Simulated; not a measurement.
# CO on a Cu(111) slab cut from the Fm-3m phase: a line through a two-coordinate scan

How does the energy of CO on a Cu(111) slab cut from the Fm-3m phase (12 atoms of substrate and one adsorbate in a 2 × 2 cell) vary with tilt of the C13-O14 axis from the surface normal, at azimuth of the C13-O14 axis from a direction equivalent to the long diagonal of the hexagonal surface cell = 0°?

Method: DFT PBE, scalar-relativistic, plane waves, PAW.

13 further runs of the same task are left out: 13 set aside as unsound or not needed.

## (1) The starting structure

The structure is monoclinic, space group Cm (No. 8). Conventional cell: a = 8.889 Å, b = 5.132 Å, c = 22.122 Å, α = 90.00°, β = 90.00°, γ = 90.00°. Cu (site symmetry 1) is surrounded by 9 Cu at 2.54 to 2.57 Å. Cu (site symmetry m) has 9 Cu at 2.54 to 2.57 Å as nearest neighbours. Cu (site symmetry m) is surrounded by 12 Cu at 2.54 to 2.57 Å. Cu (site symmetry 1) is surrounded by 12 Cu at 2.54 to 2.57 Å. Cu (site symmetry m) is surrounded by 9 Cu at 2.54 to 2.57 Å and 1 C at 2.79 Å. Only part of the 11 independent sites is listed.

As a file:

```
CELL_PARAMETERS angstrom
5.13195 0.00000 0.00000
-2.56598 4.44440 0.00000
0.00000 0.00000 22.12157
ATOMIC_POSITIONS crystal
Cu 0.33333 0.16667 0.18082
Cu 0.33333 0.66667 0.18082
Cu 0.83333 0.16667 0.18082
Cu 0.83333 0.66667 0.18082
Cu 0.16667 0.33333 0.27397
Cu 0.16667 0.83333 0.27397
Cu 0.66667 0.33333 0.27397
Cu 0.66667 0.83333 0.27397
Cu 0.00000 0.00000 0.36713
Cu 0.00000 0.50000 0.36713
Cu 0.50000 0.00000 0.36713
Cu 0.50000 0.50000 0.36713
C 0.25000 0.50000 0.44353
O 0.25000 0.50000 0.49597
```

This is the geometry of the first run shown, built on a cell relaxed beforehand with the same method.

## (2) The scan

Atoms count from 1 in the order of the input.

CO stands on one site of a rigid substrate at a fixed height and bond length while its axis is turned; the height is held at 1.69 Å.

The axes are (1) tilt of the C13-O14 axis from the surface normal: 7 values from 0 to 90 °; (2) azimuth of the C13-O14 axis from a direction equivalent to the long diagonal of the hexagonal surface cell: 12 values from 0 to 330 °, periodic.

Nothing else is relaxed. Points are written as (first, second).

## (3) The run at (0°, 0°)

The cell repeats along c, and a dipole correction in the vacuum removes the field between the copies.

input.yaml reads:

```yaml
crystal:
  lattice:
    - [5.1319544646, 0.0, 0.0]
    - [-2.5659772323, 4.4444029374, 0.0]
    - [0.0, 0.0, 22.1215701967]
  atoms:
    - { symbol: Cu, position: [0.3333333333, 0.1666666667, 0.1808189909] }
    - { symbol: Cu, position: [0.3333333333, 0.6666666667, 0.1808189909] }
    - { symbol: Cu, position: [0.8333333333, 0.1666666667, 0.1808189909] }
    - { symbol: Cu, position: [0.8333333333, 0.6666666667, 0.1808189909] }
    - { symbol: Cu, position: [0.1666666667, 0.3333333333, 0.2739718312] }
    - { symbol: Cu, position: [0.1666666667, 0.8333333333, 0.2739718312] }
    - { symbol: Cu, position: [0.6666666667, 0.3333333333, 0.2739718312] }
    - { symbol: Cu, position: [0.6666666667, 0.8333333333, 0.2739718312] }
    - { symbol: Cu, position: [0.0, 0.0, 0.3671335319] }
    - { symbol: Cu, position: [0.0, 0.5, 0.3671335319] }
    - { symbol: Cu, position: [0.5, 0.0, 0.3671335319] }
    - { symbol: Cu, position: [0.5, 0.5, 0.3671335319] }
    - { symbol: C, position: [0.25, 0.5, 0.4435295555] }
    - { symbol: O, position: [0.25, 0.5, 0.4959670629] }
basis:
  ecutwfc: 420
kpoints:
  mp_grid: { grid: [6, 6, 1] }
hamiltonian:
  xc: pbe
  pseudopotentials: { kind: paw, paw: { folder: soft_1 } }
scf:
  occupations: { method: gaussian, width: 0.1 }
output:
  forces: true
  eigenvalues: true
  write_density: true
  write_potential: true
  elf: true
  volumetric_format: npy
efield:
  axis: 3
  dipole_correction: true
  ramp_width: 0.04
```

Run with:

```sh
> dft run input.yaml --threads 4 --pin off --max-ram 12288MiB --backend cpu --events-out ev --progress --plain --runs-dir out
```

What it wrote (excerpt; [...] marks lines left out):

```text
Warning: RAYON_NUM_THREADS=4 ignored (pool sized by the plan → 4); use --threads N
[...]
Pseudopotentials: kind: paw
Pseudopotential: Cu, paw, valence charge 19, recommended cutoff 420 eV (normal), <dir>
Pseudopotential: C, paw, valence charge 4, recommended cutoff 420 eV (normal), <dir>
Pseudopotential: O, paw, valence charge 6, recommended cutoff 420 eV (normal), <dir>
Functional definition: PBE
[...]
Crystal: 14 atoms, lattice volume = 504.559 Å³
Basis set: ecut = 420 eV, 9907 PW (Γ), exchange–correlation on 72×72×300 points (8 copies of the dense FFT grid, shifted against one another)
Bands: 143, of which v1, the nominal top of the filled ones, is band 119 counted from 1 (118 counted from 0)
Symmetry: 2 space group operations
Space group: Cm (ITA 8), of the structure as read, at distance tolerance 8.0e-5 Å
k-points: 13 of 36 (time reversal used)
[...]
SCF iter   1: F=—  HF=-80327.447495 eV  |F-HF|=—  |Δ(HF+E_count)|=         —  Δρ=1.52e-1  dr2=8.27e1  ethr=3.10e-3  p=-0.000 e·Å  D=-8.50e-6 V/Å  ΔV_dip=0.00 eV  dr2_dipole=2.40e0  V_vac-E_F(+/−)=4.43/4.43 eV  ⟨swp⟩=8.0  Hψ=8206  notcnv=0  defer=87
[...]
SCF iter  15: F=-80315.623480 eV  HF=-80315.623479 eV  |F-HF|=1.04e-7  |Δ(HF+E_count)|=   7.24e-7  Δρ=4.55e-6  dr2=6.64e-8  ethr=4.20e-11  p=-0.051 e·Å  D=-1.82e-2 V/Å  ΔV_dip=0.40 eV  dr2_dipole=1.47e-10  V_vac-E_F(+/−)=5.13/4.73 eV  ⟨swp⟩=21.1  Hψ=16399  notcnv=0
[...]
WARN: The output density's exchange-correlation potential varies sharply where the density is thin. Do not read a vacuum level from v_tot or v_xc, or from such a field of the output density. On a cell that repeats whose density bears no net charge and no dipole along the vacuum's axis use [...]
SCF converged after 15 iterations
Free energy (F): -80315.623480 eV
[...]
E sigma→0 (E₀):  -80315.608955 eV
Entropy (-TS):   -0.029050 eV (-2.075 meV/atom)
Fermi energy:    1.510216 eV
Dipole field:    D = -0.018228 V/Å  (p = -0.050827 e·Å, saw-weighted, corrected)
Work function:   Φ+ = 5.1319 eV   Φ− = 4.7287 eV
Levels:          The Fermi level and band energies are counted from a zero that moves with the ramp; work functions are not
[...]
--- Forces (eV/Å), atoms counted from 1 ---
  atom   1  Cu    -0.04257194     0.02437466     0.00830726
  atom   2  Cu     0.00000000    -0.06232824     0.04504031
  atom   3  Cu     0.04257194     0.02437466     0.00830726
  atom   4  Cu     0.00000000     0.01517741    -0.01187936
  atom   5  Cu     0.00000000     0.03303779    -0.27720305
  atom   6  Cu     0.00233960    -0.00463972     0.01539972
  atom   7  Cu     0.00000000     0.00255872     0.15775082
  atom   8  Cu    -0.00233960    -0.00463972     0.01539972
[...]
--- Band table (eV; the first three rows and the last of 13) ---
[...]
```

Wall time 81 s (4 threads of Arm Neoverse N1, shared host); peak memory 1.9 GiB.

This gives work function 5.13 eV (top face), 4.73 eV (bottom face); dipole along +c -0.051 e·Å per cell.

Axes a, b and c in the maps are those of this run's conventional cell (a, b, c = 8.889, 5.132, 22.122 Å).

Density in a lattice plane of the grid's cell (edges 8.89 and 22.12 Å, at 0.000 of the third edge), which holds Cu and C and O.

Ten even steps from '0' (0.00 e/Å³) to '9' (20.77 e/Å³):
```
0000000000
0000000000
0000000000
0000000000
0000000000
0000000000
0000000000
0000000000
0000000000
0011000000
0000000000
0000000000
9000090000
0010000100
0010000100
0003000030
0000000000
0000000000
0000000000
0000000000
```
Columns run along the first of these edges and rows up along the second, over one cell in 10 and 20 even steps from the bottom left corner. Atoms in the plane (fractional): Cu at (0.33, 0.18), Cu at (0.83, 0.18), Cu at (0.17, 0.27), Cu at (0.67, 0.27), Cu at (0.00, 0.37), Cu at (0.50, 0.37), C at (0.25, 0.44), O at (0.25, 0.50).

ELF in the same plane.

Ten even steps from '0' (0.00) to '9' (0.78):
```
0000000000
0000000000
0000000000
0000000000
0000000000
0000000000
0000000000
0000000000
0166100000
0399300000
0255201001
1166112332
4232242332
3222332122
3113332133
3332133321
3331233312
1111111111
0000000000
0000000000
```
Columns run along the first of these edges and rows up along the second, over one cell in 10 and 20 even steps from the bottom left corner. Atoms in the plane (fractional): Cu at (0.33, 0.18), Cu at (0.83, 0.18), Cu at (0.17, 0.27), Cu at (0.67, 0.27), Cu at (0.00, 0.37), Cu at (0.50, 0.37), C at (0.25, 0.44), O at (0.25, 0.50).

Both are smooth fields of the valence electrons: close to the nuclei they are not physical.

Maxima of ELF outside the ion cores: 0.90 in the shell around C, 0.6 Å from C; 0.90 beside C, off the lines to its neighbours, 0.6 Å from C; 0.90 beside O, off the lines to its neighbours, 0.7 Å from O.

## (4) The run at (15°, 0°)

input.yaml, as its differences from that of step 3:

```diff
@@ -19,3 +19,3 @@
     - { symbol: C, position: [0.25, 0.5, 0.4435295555] }
-    - { symbol: O, position: [0.25, 0.5, 0.4959670629] }
+    - { symbol: O, position: [0.2837762008, 0.5675524016, 0.4941802981] }
 basis:
@@ -32,6 +32,2 @@
   eigenvalues: true
-  write_density: true
-  write_potential: true
-  elf: true
-  volumetric_format: npy
 efield:
```

Run with:

```sh
> dft run input.yaml --threads 4 --pin off --max-ram 12288MiB --backend cpu --events-out ev --progress --plain --runs-dir out
```

What it wrote (excerpt; [...] marks lines left out):

```text
Warning: RAYON_NUM_THREADS=4 ignored (pool sized by the plan → 4); use --threads N
[...]
[... 5 set-up lines as earlier in the session ...]
[...]
Crystal: 14 atoms, lattice volume = 504.559 Å³
Basis set: ecut = 420 eV, 9907 PW (Γ), exchange–correlation on 72×72×300 points (8 copies of the dense FFT grid, shifted against one another)
Bands: 143, of which v1, the nominal top of the filled ones, is band 119 counted from 1 (118 counted from 0)
[... 2 set-up lines as earlier in the session ...]
k-points: 13 of 36 (time reversal used)
[...]
SCF converged after 16 iterations
Free energy (F): -80315.572745 eV
[...]
E sigma→0 (E₀):  -80315.558161 eV
Entropy (-TS):   -0.029167 eV (-2.083 meV/atom)
Fermi energy:    1.525527 eV
Dipole field:    D = -0.016449 V/Å  (p = -0.045866 e·Å, saw-weighted, corrected)
Work function:   Φ+ = 5.0914 eV   Φ− = 4.7275 eV
Levels:          The Fermi level and band energies are counted from a zero that moves with the ramp; work functions are not
[...]
--- Forces (eV/Å), atoms counted from 1 ---
  atom   1  Cu    -0.04337646     0.03221070     0.01450097
  atom   2  Cu     0.00000000    -0.06995785     0.03500499
  atom   3  Cu     0.04337646     0.03221070     0.01450097
  atom   4  Cu     0.00000000     0.00557550    -0.01401023
  atom   5  Cu     0.00000000     0.02396603    -0.29324721
  atom   6  Cu    -0.00100624    -0.00041430     0.03722928
  atom   7  Cu     0.00000000    -0.00277953     0.13720934
  atom   8  Cu     0.00100624    -0.00041430     0.03722928
[...]
--- Band table (eV; the first three rows and the last of 13) ---
[...]
```

Wall time 68 s (4 threads of Arm Neoverse N1, shared host); peak memory 1.9 GiB.

This gives work function 5.09 eV (top face), 4.73 eV (bottom face); dipole along +c -0.046 e·Å per cell.

## (5) Grid point (30°, 0°)

input.yaml, as its differences from that of step 4:

```diff
@@ -19,3 +19,3 @@
     - { symbol: C, position: [0.25, 0.5, 0.4435295555] }
-    - { symbol: O, position: [0.2837762008, 0.5675524016, 0.4941802981] }
+    - { symbol: O, position: [0.3152506094, 0.6305012188, 0.488941769] }
 basis:
```

Run with:

```sh
> dft run input.yaml --threads 4 --pin off --max-ram 12288MiB --backend cpu --events-out ev --progress --plain --runs-dir out
```

What it wrote (excerpt; [...] marks lines left out):

```text
Warning: RAYON_NUM_THREADS=4 ignored (pool sized by the plan → 4); use --threads N
[...]
[... 5 set-up lines as earlier in the session ...]
[...]
Crystal: 14 atoms, lattice volume = 504.559 Å³
Basis set: ecut = 420 eV, 9907 PW (Γ), exchange–correlation on 72×72×300 points (8 copies of the dense FFT grid, shifted against one another)
Bands: 143, of which v1, the nominal top of the filled ones, is band 119 counted from 1 (118 counted from 0)
[... 2 set-up lines as earlier in the session ...]
k-points: 13 of 36 (time reversal used)
[...]
SCF converged after 15 iterations
Free energy (F): -80315.421874 eV
[...]
E sigma→0 (E₀):  -80315.406010 eV
Entropy (-TS):   -0.031730 eV (-2.266 meV/atom)
Fermi energy:    1.563296 eV
Dipole field:    D = -0.011075 V/Å  (p = -0.030882 e·Å, saw-weighted, corrected)
Work function:   Φ+ = 4.9787 eV   Φ− = 4.7337 eV
Levels:          The Fermi level and band energies are counted from a zero that moves with the ramp; work functions are not
[...]
--- Forces (eV/Å), atoms counted from 1 ---
  atom   1  Cu    -0.04263335     0.03521935     0.01911576
  atom   2  Cu     0.00000000    -0.07197993     0.02462644
  atom   3  Cu     0.04263335     0.03521935     0.01911576
  atom   4  Cu     0.00000000    -0.00231441    -0.00751146
  atom   5  Cu     0.00000000     0.01557476    -0.28969421
  atom   6  Cu     0.00037338     0.00353166     0.05531767
  atom   7  Cu     0.00000000    -0.01464218     0.10811824
  atom   8  Cu    -0.00037338     0.00353166     0.05531767
[...]
--- Band table (eV; the first three rows and the last of 13) ---
[...]
```

Run time: 61 s. Hardware: 4 threads of Arm Neoverse N1, shared host; peak memory 1.9 GiB.

This gives work function 4.98 eV (top face), 4.73 eV (bottom face); dipole along +c -0.031 e·Å per cell.

## (6) Grid point (45°, 0°)

input.yaml, as its differences from that of step 5:

```diff
@@ -19,3 +19,3 @@
     - { symbol: C, position: [0.25, 0.5, 0.4435295555] }
-    - { symbol: O, position: [0.3152506094, 0.6305012188, 0.488941769] }
+    - { symbol: O, position: [0.3422782967, 0.6845565935, 0.4806084726] }
 basis:
```

Run with:

```sh
> dft run input.yaml --threads 4 --pin off --max-ram 12288MiB --backend cpu --events-out ev --progress --plain --runs-dir out
```

What it wrote (excerpt; [...] marks lines left out):

```text
[...]
SCF converged after 16 iterations
Free energy (F): -80315.172973 eV
[...]
E sigma→0 (E₀):  -80315.153466 eV
Entropy (-TS):   -0.039015 eV (-2.787 meV/atom)
Fermi energy:    1.618836 eV
Dipole field:    D = -0.002091 V/Å  (p = -0.005831 e·Å, saw-weighted, corrected)
Work function:   Φ+ = 4.8000 eV   Φ− = 4.7537 eV
Levels:          The Fermi level and band energies are counted from a zero that moves with the ramp; work functions are not
[...]
--- Forces (eV/Å), atoms counted from 1 ---
  atom   1  Cu    -0.03920192     0.03108338     0.01927070
  atom   2  Cu     0.00000000    -0.06592142     0.01651533
  atom   3  Cu     0.03920192     0.03108338     0.01927070
  atom   4  Cu     0.00000000    -0.00772023     0.00586519
  atom   5  Cu     0.00000000     0.01010775    -0.26417148
  atom   6  Cu     0.00750502     0.00619520     0.06542826
  atom   7  Cu     0.00000000    -0.03210153     0.07626155
  atom   8  Cu    -0.00750502     0.00619520     0.06542826
[...]
--- Band table (eV; the first three rows and the last of 13) ---
[...]
```

Run time: 63 s. Hardware: 4 threads of Arm Neoverse N1, shared host; peak memory 1.9 GiB.

Read from this run: work function 4.80 eV (top face), 4.75 eV (bottom face); dipole along +c -0.006 e·Å per cell.

## (7) The run at (60°, 0°)

input.yaml, as its differences from that of step 6:

```diff
@@ -19,3 +19,3 @@
     - { symbol: C, position: [0.25, 0.5, 0.4435295555] }
-    - { symbol: O, position: [0.3422782967, 0.6845565935, 0.4806084726] }
+    - { symbol: O, position: [0.3630173707, 0.7260347413, 0.4697483092] }
 basis:
```

Run with:

```sh
> dft run input.yaml --threads 4 --pin off --max-ram 12288MiB --backend cpu --events-out ev --progress --plain --runs-dir out
```

What it wrote (excerpt; [...] marks lines left out):

```text
[...]
SCF converged after 18 iterations
Free energy (F): -80314.844584 eV
[...]
E sigma→0 (E₀):  -80314.820193 eV
Entropy (-TS):   -0.048783 eV (-3.485 meV/atom)
Fermi energy:    1.672962 eV
Dipole field:    D = 0.009099 V/Å  (p = 0.025372 e·Å, saw-weighted, corrected)
Work function:   Φ+ = 4.5979 eV   Φ− = 4.7992 eV
Levels:          The Fermi level and band energies are counted from a zero that moves with the ramp; work functions are not
[...]
--- Forces (eV/Å), atoms counted from 1 ---
  atom   1  Cu    -0.03206353     0.01741288     0.00781828
  atom   2  Cu     0.00000000    -0.04702287     0.01231691
  atom   3  Cu     0.03206353     0.01741288     0.00781828
  atom   4  Cu     0.00000000    -0.00857286     0.01821872
  atom   5  Cu     0.00000000     0.01339691    -0.21761403
  atom   6  Cu     0.01790653     0.00589084     0.06180245
  atom   7  Cu     0.00000000    -0.05207723     0.05654454
  atom   8  Cu    -0.01790653     0.00589084     0.06180245
[...]
--- Band table (eV; the first three rows and the last of 13) ---
[...]
```

Wall time 68 s (4 threads of Arm Neoverse N1, shared host); peak memory 1.9 GiB.

From the log: work function 4.60 eV (top face), 4.80 eV (bottom face); dipole along +c 0.025 e·Å per cell.

## (8) The run at (75°, 0°)

input.yaml, as its differences from that of step 7:

```diff
@@ -19,3 +19,3 @@
     - { symbol: C, position: [0.25, 0.5, 0.4435295555] }
-    - { symbol: O, position: [0.3630173707, 0.7260347413, 0.4697483092] }
+    - { symbol: O, position: [0.3760544976, 0.7521089951, 0.4571013811] }
 basis:
```

Run with:

```sh
> dft run input.yaml --threads 4 --pin off --max-ram 12288MiB --backend cpu --events-out ev --progress --plain --runs-dir out
```

What it wrote (excerpt; [...] marks lines left out):

```text
[...]
SCF converged after 17 iterations
Free energy (F): -80314.461318 eV
[...]
E sigma→0 (E₀):  -80314.436956 eV
Entropy (-TS):   -0.048726 eV (-3.480 meV/atom)
Fermi energy:    1.722293 eV
Dipole field:    D = 0.017133 V/Å  (p = 0.047773 e·Å, saw-weighted, corrected)
Work function:   Φ+ = 4.4411 eV   Φ− = 4.8201 eV
Levels:          The Fermi level and band energies are counted from a zero that moves with the ramp; work functions are not
[...]
--- Forces (eV/Å), atoms counted from 1 ---
  atom   1  Cu    -0.02450596    -0.00217897    -0.00948865
  atom   2  Cu     0.00000000    -0.01842894     0.03128662
  atom   3  Cu     0.02450596    -0.00217897    -0.00948865
  atom   4  Cu     0.00000000     0.00384822     0.02549008
  atom   5  Cu     0.00000000     0.02955173    -0.16167985
  atom   6  Cu     0.02004449     0.00017958     0.03065734
  atom   7  Cu     0.00000000    -0.06649841     0.07693959
  atom   8  Cu    -0.02004449     0.00017958     0.03065734
[...]
--- Band table (eV; the first three rows and the last of 13) ---
[...]
```

Run time: 70 s. Hardware: 4 threads of Arm Neoverse N1, shared host; peak memory 1.9 GiB.

From the log: work function 4.44 eV (top face), 4.82 eV (bottom face); dipole along +c 0.048 e·Å per cell.

## (9) Point (90°, 0°)

input.yaml, as its differences from that of step 8:

```diff
@@ -19,3 +19,3 @@
     - { symbol: C, position: [0.25, 0.5, 0.4435295555] }
-    - { symbol: O, position: [0.3760544976, 0.7521089951, 0.4571013811] }
+    - { symbol: O, position: [0.3805012188, 0.7610024375, 0.4435295555] }
 basis:
```

Run with:

```sh
> dft run input.yaml --threads 4 --pin off --max-ram 12288MiB --backend cpu --events-out ev --progress --plain --runs-dir out
```

What it wrote (excerpt; [...] marks lines left out):

```text
Warning: RAYON_NUM_THREADS=4 ignored (pool sized by the plan → 4); use --threads N
[...]
[... 5 set-up lines as earlier in the session ...]
[...]
Crystal: 14 atoms, lattice volume = 504.559 Å³
Basis set: ecut = 420 eV, 9907 PW (Γ), exchange–correlation on 72×72×300 points (8 copies of the dense FFT grid, shifted against one another)
Bands: 143, of which v1, the nominal top of the filled ones, is band 119 counted from 1 (118 counted from 0)
[... 2 set-up lines as earlier in the session ...]
k-points: 13 of 36 (time reversal used)
[...]
SCF converged after 15 iterations
Free energy (F): -80313.949483 eV
[...]
E sigma→0 (E₀):  -80313.933827 eV
Entropy (-TS):   -0.031312 eV (-2.237 meV/atom)
Fermi energy:    1.770470 eV
Dipole field:    D = 0.018091 V/Å  (p = 0.050445 e·Å, saw-weighted, corrected)
Work function:   Φ+ = 4.3735 eV   Φ− = 4.7737 eV
Levels:          The Fermi level and band energies are counted from a zero that moves with the ramp; work functions are not
[...]
--- Forces (eV/Å), atoms counted from 1 ---
  atom   1  Cu    -0.02758942    -0.01471582    -0.01854323
  atom   2  Cu     0.00000000    -0.00240057     0.08069743
  atom   3  Cu     0.02758942    -0.01471582    -0.01854323
  atom   4  Cu     0.00000000     0.02745912     0.01188480
  atom   5  Cu     0.00000000     0.04525775    -0.13201614
  atom   6  Cu     0.00904135    -0.00516357    -0.01828400
  atom   7  Cu     0.00000000    -0.06490197     0.15550044
  atom   8  Cu    -0.00904135    -0.00516357    -0.01828400
[...]
--- Band table (eV; the first three rows and the last of 13) ---
[...]
```

Run time: 64 s. Hardware: 4 threads of Arm Neoverse N1, shared host; peak memory 1.9 GiB.

This gives work function 4.37 eV (top face), 4.77 eV (bottom face); dipole along +c 0.050 e·Å per cell.

## (10) Results

| tilt of the C13-O14 axis from the surface normal (°) | step | energy (eV) | slope (eV per °) | work function of the top face (eV) | dipole moment (e·Å) |
| --- | --- | --- | --- | --- | --- |
| 0 | 3 | 0.00 | 0.000 | 5.13 | −0.051 |
| 15 | 4 | 0.05 | 0.007 | 5.09 | −0.046 |
| 30 | 5 | 0.20 | 0.013 | 4.98 | −0.031 |
| 45 | 6 | 0.45 | 0.020 | 4.80 | −0.006 |
| 60 | 7 | 0.78 | 0.024 | 4.60 | 0.025 |
| 75 | 8 | 1.16 | 0.028 | 4.44 | 0.048 |
| 90 | 9 | 1.67 | 0.043 | 4.37 | 0.050 |

Energies count from the lowest point of the line. Slopes come from the forces (and the stress, where the cell changes), not from differences of energies.

In words: The highest point computed, at 90°, lies 1.67 eV above the lowest. This is one cut through a surface in two coordinates; it holds the lowest point sampled, which need not be a minimum. The final runs have no spin polarisation, so no magnetic state was tried and one may lie lower.
